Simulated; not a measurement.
# CuH2O (doublet): from Hartree-Fock to the top rungs at distance Cu1–O2 = 2.387 Å, def2-SVP

Aim: climb from Hartree-Fock through coupled cluster and multireference methods for CuH2O (doublet) at one geometry and basis, and see what each rung misses.

Method: def2-SVP, core rule «outside noble gas», up to 10 orbitals frozen; program: unnamed code, Gaussian basis.

Plan: UHF; CCSD(T) on ROHF; CCSD(T) on UHF; CISD as a restricted active space (open shells left free, so some higher excitations enter); CCSDT(Q) on ROHF; CCSDT(Q) on UHF; CASSCF and MRCISD+Q, 3 electrons in 3 orbitals; CASSCF and NEVPT2, 3 electrons in 3 orbitals; CASSCF and MRCISD+Q, 19 electrons in 12 orbitals; CASSCF and NEVPT2, 19 electrons in 12 orbitals.

2 further runs of the same task are left out: 2 set aside as unsound or not needed. Runs told in other sessions of the task aren't counted.

## (1) The system

The geometry derives from a PBE0/def2-TZVP stationary point (not a proven minimum). One bond is set to the value named and the two fragments are kept rigid.

4 atoms, charge 0, spin multiplicity 2.

Atoms are counted from 1 here; the program's logs count them from 0.

Bond lengths: Cu1–O2 2.387 Å, O2–H3 0.962 Å, O2–H4 0.962 Å. Angles: Cu1–O2–H3 126.1°, Cu1–O2–H4 126.1°, H3–O2–H4 107.8°.

Coordinates:

```xyz
4
charge 0, multiplicity 2
Cu    0.0000    0.0000    0.5413
O     0.0000    0.0000   -1.8457
H     0.0000   -0.7770   -2.4127
H     0.0000    0.7770   -2.4127
```

In the tables R marks a restricted open-shell determinant and U an unrestricted one; 'pair' is the active space of 3 electrons in 3 orbitals; 'valence' is the active space of 19 electrons in 12 orbitals; energies count from the table's Hartree-Fock row.

## (2) UHF

File in.yaml:

```yaml
crystal:
  periodic: [false, false, false]
  atoms:
    - {symbol: Cu, position_ang: [0.000000, 0.000000, 0.541255]}
    - {symbol: O, position_ang: [0.000000, 0.000000, -1.845745]}
    - {symbol: H, position_ang: [0.000000, -0.777006, -2.412747]}
    - {symbol: H, position_ang: [0.000000, 0.777006, -2.412747]}
basis:
  gaussian: {orbitals: def2-SVP}
magnetization: {spin_polarized: true, initial_magnetization: 1}
hamiltonian: {xc: hf}
output: {orbitals: {seedname: orbitals}}
```

Started as:

```
$ dft run in.yaml --threads 1 --pin off --events-out ev --progress --plain --max-ram 4096MiB --backend cpu
```

Log:

```text
Functional definition: HF
  name "HF"
  cite "Fock, Z. Phys. 61, 126 (1930) doi:10.1007/BF01340294"
  parent pbe
  exchange = exact_x
  correlation = 0
586 factors; integrals over basis functions are off by at most 7.3e-4 eV
mean field evaluation 1: about -46653.0077 eV, gradient 3.9e1 eV
mean field evaluation 2: about -46653.0417 eV, gradient 3.9e1 eV
mean field evaluation 4: about -46658.0210 eV, gradient 2.9e0 eV
mean field evaluation 8: about -46658.1096 eV, gradient 1.4e-1 eV
mean field evaluation 16: about -46651.4302 eV, gradient 4.1e1 eV
mean field evaluation 32: about -46657.6134 eV, gradient 1.4e0 eV
mean field evaluation 64: about -46657.4717 eV, gradient 1.7e0 eV
mean field evaluation 96: about -46651.2207 eV, gradient 2.2e1 eV
mean field evaluation 128: about -46657.5872 eV, gradient 1.3e0 eV
mean field evaluation 160: about -46657.5566 eV, gradient 2.8e-1 eV
mean field evaluation 192: about -46657.6475 eV, gradient 6.6e0 eV
mean field -46658.10999317 eV, -1714.6539162461 hartree, gradient 1.1e-5 eV, S^2 0.751417; 9 other end points of the search recorded, 0 dependent functions left out
reference -46658.10999317 eV, -1714.6539162461 hartree; 20, 19 occupied and 35, 36 virtual orbitals, 586 factors
Total energy: -46658.10999317 eV, -1714.6539162461 hartree
```

Run time: 5.5 s. Hardware: 1 thread of AMD EPYC 7R13, shared host.

From the report: ⟨S²⟩ of the determinant 0.751 (pure doublet: 0.75).

## (3) CCSD(T) on ROHF

in.yaml, as its differences from that of step 2:

```diff
@@ -9,4 +9,4 @@
   gaussian: {orbitals: def2-SVP}
-magnetization: {spin_polarized: true, initial_magnetization: 1}
-hamiltonian: {xc: hf}
-output: {orbitals: {seedname: orbitals}}
+magnetization: {spin_polarized: false, initial_magnetization: 1}
+correlation: {method: ccsd_t, electrons: outside_noble_gas}
+output: {forces: true}
```

The command is unchanged.

Log, cut to the lines that bear on the results:

```text
Functional definition: HF
  name "HF"
  cite "Fock, Z. Phys. 61, 126 (1930) doi:10.1007/BF01340294"
  parent pbe
[...]
586 factors; integrals over basis functions are off by at most 7.3e-4 eV
[...]
mean field -46658.10000760 eV, -1714.6535492833 hartree, gradient 2.3e-6 eV, S^2 0.750000; 18 other end points of the search recorded, 0 dependent functions left out
[...]
determinant -46658.10000760 eV, -1714.6535492833 hartree, with singles and doubles -46670.81493211 eV, -1715.1208141403 hartree
determinant -46657.63326104 eV, -1714.6363966634 hartree, with singles and doubles -46669.15177824 eV, -1715.0596943631 hartree
determinant -46657.54106245 eV, -1714.6330084277 hartree, with singles and doubles -46669.10242972 eV, -1715.0578808385 hartree
determinant -46657.52181287 eV, -1714.6323010189 hartree, with singles and doubles -46669.07826442 eV, -1715.0569927802 hartree
[...]
10 core orbitals not correlated: weight in the atoms' cores, before any rotation towards them, 1.000 or more for the frozen orbitals, at most 0.000 for the correlated occupied ones
reference -46658.10000760 eV, -1714.6535492833 hartree; 10, 9 occupied and 35, 36 virtual orbitals, 586 factors
second order -13.30135011 eV of doubles, -0.00449166 eV of singles
cycle   1  -12.72283791 eV  change    1.3e-6 eV  update   6.3e-6
[...]
cycle   4  -12.72283714 eV  change   -1.6e-6 eV  update   2.0e-6
perturbative correction -0.40121035 eV, -0.0147442085 hartree
[...]
Total energy: -46671.22405510 eV, -1715.1358491329 hartree
Atom 0 at     0.000000     0.000000     0.541255 Å, force     0.000000    -0.000000    -0.315456 eV/Å
Atom 1 at     0.000000     0.000000    -1.845745 Å, force     0.000000    -0.000000     0.745222 eV/Å
Atom 2 at     0.000000    -0.777006    -2.412747 Å, force     0.000000     0.037152    -0.214883 eV/Å
Atom 3 at     0.000000     0.777006    -2.412747 Å, force    -0.000000    -0.037152    -0.214883 eV/Å
Dipole moment:     0.000000     0.000000    -0.808615 e Å
```

It took 35 s on 1 thread of AMD EPYC 7R13, shared host; peak memory 0.25 GiB.

From the report: correlation -13.1240 eV; T1 0.024; largest double amplitude 0.04.

## (4) CCSD(T) on UHF

in.yaml, as its differences from that of step 3:

```diff
@@ -9,3 +9,3 @@
   gaussian: {orbitals: def2-SVP}
-magnetization: {spin_polarized: false, initial_magnetization: 1}
+magnetization: {spin_polarized: true, initial_magnetization: 1}
 correlation: {method: ccsd_t, electrons: outside_noble_gas}
```

Launched as before.

Log, cut to the lines that bear on the results:

```text
Functional definition: HF
  name "HF"
  cite "Fock, Z. Phys. 61, 126 (1930) doi:10.1007/BF01340294"
  parent pbe
[...]
586 factors; integrals over basis functions are off by at most 7.3e-4 eV
[...]
mean field -46658.10999317 eV, -1714.6539162461 hartree, gradient 4.4e-6 eV, S^2 0.751417; 19 other end points of the search recorded, 0 dependent functions left out
determinant -46658.10999317 eV, -1714.6539162461 hartree, with singles and doubles -46670.81595153 eV, -1715.1208516033 hartree
determinant -46657.70855342 eV, -1714.6391636075 hartree, with singles and doubles -46669.20656609 eV, -1715.0617077796 hartree
determinant -46657.60701979 eV, -1714.6354323154 hartree, with singles and doubles -46669.15309890 eV, -1715.0597428963 hartree
determinant -46657.58760774 eV, -1714.6347189357 hartree, with singles and doubles -46669.12893267 eV, -1715.0588548038 hartree
[...]
10 core orbitals not correlated: weight in the atoms' cores, before any rotation towards them, 1.000 or more for the frozen orbitals, at most 0.000 for the correlated occupied ones
reference -46658.10999317 eV, -1714.6539162461 hartree; 10, 9 occupied and 35, 36 virtual orbitals, 586 factors
second order -13.30104493 eV of doubles, -0.00000000 eV of singles
cycle   1  -12.71291397 eV  change    2.3e-6 eV  update   5.5e-6
[...]
cycle   5  -12.71291402 eV  change    2.7e-7 eV  update   1.3e-6
perturbative correction -0.40237677 eV, -0.0147870734 hartree
[...]
Total energy: -46671.22528395 eV, -1715.1358942926 hartree
Atom 0 at     0.000000     0.000000     0.541255 Å, force     0.000000    -0.000000    -0.315755 eV/Å
Atom 1 at     0.000000     0.000000    -1.845745 Å, force     0.000000    -0.000000     0.745280 eV/Å
Atom 2 at     0.000000    -0.777006    -2.412747 Å, force     0.000000     0.037273    -0.214762 eV/Å
Atom 3 at     0.000000     0.777006    -2.412747 Å, force    -0.000000    -0.037273    -0.214762 eV/Å
Dipole moment:    -0.000000    -0.000000    -0.808775 e Å
```

It took 40 s on 1 thread of AMD EPYC 7R13, shared host; peak memory 0.25 GiB.

From the report: ⟨S²⟩ of the determinant 0.751 (pure doublet: 0.75); correlation -13.1153 eV; T1 0.023; largest double amplitude 0.04.

## (5) CISD as a restricted active space (open shells left free, so some higher excitations enter)

in.yaml, as its differences from that of step 4:

```diff
@@ -9,4 +9,3 @@
   gaussian: {orbitals: def2-SVP}
-magnetization: {spin_polarized: true, initial_magnetization: 1}
-correlation: {method: ccsd_t, electrons: outside_noble_gas}
-output: {forces: true}
+magnetization: {spin_polarized: false, initial_magnetization: 1}
+correlation: {active_space: {ras: {orbitals: [9, 1, 35], electrons: 19, max_holes: 2, max_particles: 2}, fixed_orbitals: true}}
```

Same command.

Log, cut to the lines that bear on the results:

```text
Functional definition: HF
  name "HF"
  cite "Fock, Z. Phys. 61, 126 (1930) doi:10.1007/BF01340294"
  parent pbe
[...]
586 factors; integrals over basis functions are off by at most 7.3e-4 eV
[...]
mean field -46658.10000760 eV, -1714.6535492833 hartree, gradient 2.3e-6 eV, S^2 0.750000; 16 other end points of the search recorded, 0 dependent functions left out
reference -46658.10000760 eV, -1714.6535492833 hartree; 20, 19 occupied and 35, 36 virtual orbitals, 586 factors
state -46669.78191033 eV, -1715.0828512903 hartree
Total energy: -46669.78191033 eV, -1715.0828512903 hartree
```

It took 18 s on 1 thread of AMD EPYC 7R13, shared host.

From the report: 64,955 determinants.

## (6) CCSDT(Q) on ROHF

in.yaml, as its differences from that of step 5:

```diff
@@ -10,2 +10,2 @@
 magnetization: {spin_polarized: false, initial_magnetization: 1}
-correlation: {active_space: {ras: {orbitals: [9, 1, 35], electrons: 19, max_holes: 2, max_particles: 2}, fixed_orbitals: true}}
+correlation: {method: ccsdt_q, electrons: outside_noble_gas}
```

Started as:

```
$ dft run in.yaml --threads 2 --pin off --events-out ev --progress --plain --max-ram 24576MiB --backend cuda --devices 0, --max-vram 18GiB
```

Log, cut to the lines that bear on the results:

```text
Functional definition: HF
  name "HF"
  cite "Fock, Z. Phys. 61, 126 (1930) doi:10.1007/BF01340294"
  parent pbe
[...]
984 factors; integrals over basis functions are off by at most 1.6e-7 eV
[...]
mean field -46658.10014101 eV, -1714.6535541860 hartree, gradient 2.0e-6 eV, S^2 0.750000; 18 other end points of the search recorded, 0 dependent functions left out
[...]
determinant -46658.10014101 eV, -1714.6535541860 hartree, with singles and doubles -46670.81508396 eV, -1715.1208197209 hartree
determinant -46657.63333562 eV, -1714.6363994042 hartree, with singles and doubles -46669.15187595 eV, -1715.0596979537 hartree
determinant -46657.54114538 eV, -1714.6330114754 hartree, with singles and doubles -46669.10254044 eV, -1715.0578849073 hartree
determinant -46657.52188400 eV, -1714.6323036326 hartree, with singles and doubles -46669.07836162 eV, -1715.0569963520 hartree
[...]
determinant -46657.12838875 eV, -1714.6178429491 hartree, with singles and doubles -46670.68794162 eV, -1715.1161473261 hartree
determinant -46658.10014101 eV, -1714.6535541860 hartree, with singles and doubles -46670.82299834 eV, -1715.1211105691 hartree
determinant -46657.12838875 eV, -1714.6178429491 hartree, with singles and doubles -46670.78098731 eV, -1715.1195666920 hartree
[...]
10 core orbitals not correlated: weight in the atoms' cores, before any rotation towards them, 1.000 or more for the frozen orbitals, at most 0.000 for the correlated occupied ones
reference -46658.10014101 eV, -1714.6535541860 hartree; 10, 9 occupied and 35, 36 virtual orbitals, 984 factors
second order -13.30140504 eV of doubles, -0.00449167 eV of singles
cycle   1  -12.21308500 eV  change     1.1e0 eV  update   1.2e-1
[...]
cycle  25  -13.11893558 eV  change   -1.5e-6 eV  update   2.3e-6
perturbative correction 0.05376749 eV, 0.0019759189 hartree
Total energy: -46671.16530910 eV, -1715.1336902575 hartree
```

Run time: 21 s. Hardware: 1 × H100 (card shared with other runs) with 2 threads of AMD EPYC 7R13, shared host; peak host memory 1 GiB.

From the report: correlation -13.0652 eV; T1 0.022; largest double amplitude 0.04.

## (7) CCSDT(Q) on UHF

in.yaml, as its differences from that of step 6:

```diff
@@ -9,3 +9,3 @@
   gaussian: {orbitals: def2-SVP}
-magnetization: {spin_polarized: false, initial_magnetization: 1}
+magnetization: {spin_polarized: true, initial_magnetization: 1}
 correlation: {method: ccsdt_q, electrons: outside_noble_gas}
```

The command is unchanged.

Log, cut to the lines that bear on the results:

```text
Functional definition: HF
  name "HF"
  cite "Fock, Z. Phys. 61, 126 (1930) doi:10.1007/BF01340294"
  parent pbe
[...]
984 factors; integrals over basis functions are off by at most 1.6e-7 eV
[...]
mean field -46658.11012679 eV, -1714.6539211567 hartree, gradient 5.5e-6 eV, S^2 0.751417; 19 other end points of the search recorded, 0 dependent functions left out
determinant -46658.11012679 eV, -1714.6539211567 hartree, with singles and doubles -46670.81610419 eV, -1715.1208572135 hartree
determinant -46657.70862922 eV, -1714.6391663930 hartree, with singles and doubles -46669.20666352 eV, -1715.0617113598 hartree
determinant -46657.60710334 eV, -1714.6354353857 hartree, with singles and doubles -46669.15321027 eV, -1715.0597469892 hartree
determinant -46657.58767934 eV, -1714.6347215669 hartree, with singles and doubles -46669.12903036 eV, -1715.0588583939 hartree
[...]
determinant -46657.30905749 eV, -1714.6244824027 hartree, with singles and doubles -46670.66335720 eV, -1715.1152438653 hartree
determinant -46658.11012679 eV, -1714.6539211567 hartree, with singles and doubles -46670.82306092 eV, -1715.1211128689 hartree
determinant -46657.30905749 eV, -1714.6244824027 hartree, with singles and doubles -46670.75867370 eV, -1715.1187466821 hartree
10 core orbitals not correlated: weight in the atoms' cores, before any rotation towards them, 1.000 or more for the frozen orbitals, at most 0.000 for the correlated occupied ones
reference -46658.11012679 eV, -1714.6539211567 hartree; 10, 9 occupied and 35, 36 virtual orbitals, 984 factors
second order -13.30109989 eV of doubles, -0.00000000 eV of singles
cycle   1  -12.20657449 eV  change     1.1e0 eV  update   1.2e-1
[...]
cycle  25  -13.11007274 eV  change   -1.7e-6 eV  update   2.4e-6
perturbative correction 0.04299082 eV, 0.0015798836 hartree
Total energy: -46671.17720871 eV, -1715.1341275600 hartree
```

It took 20 s on 1 × H100 (card shared with other runs) with 2 threads of AMD EPYC 7R13, shared host; peak host memory 0.94 GiB.

From the report: ⟨S²⟩ of the determinant 0.751 (pure doublet: 0.75); correlation -13.0671 eV; T1 0.021; largest double amplitude 0.04.

(Part 1 of 2 ends here.)
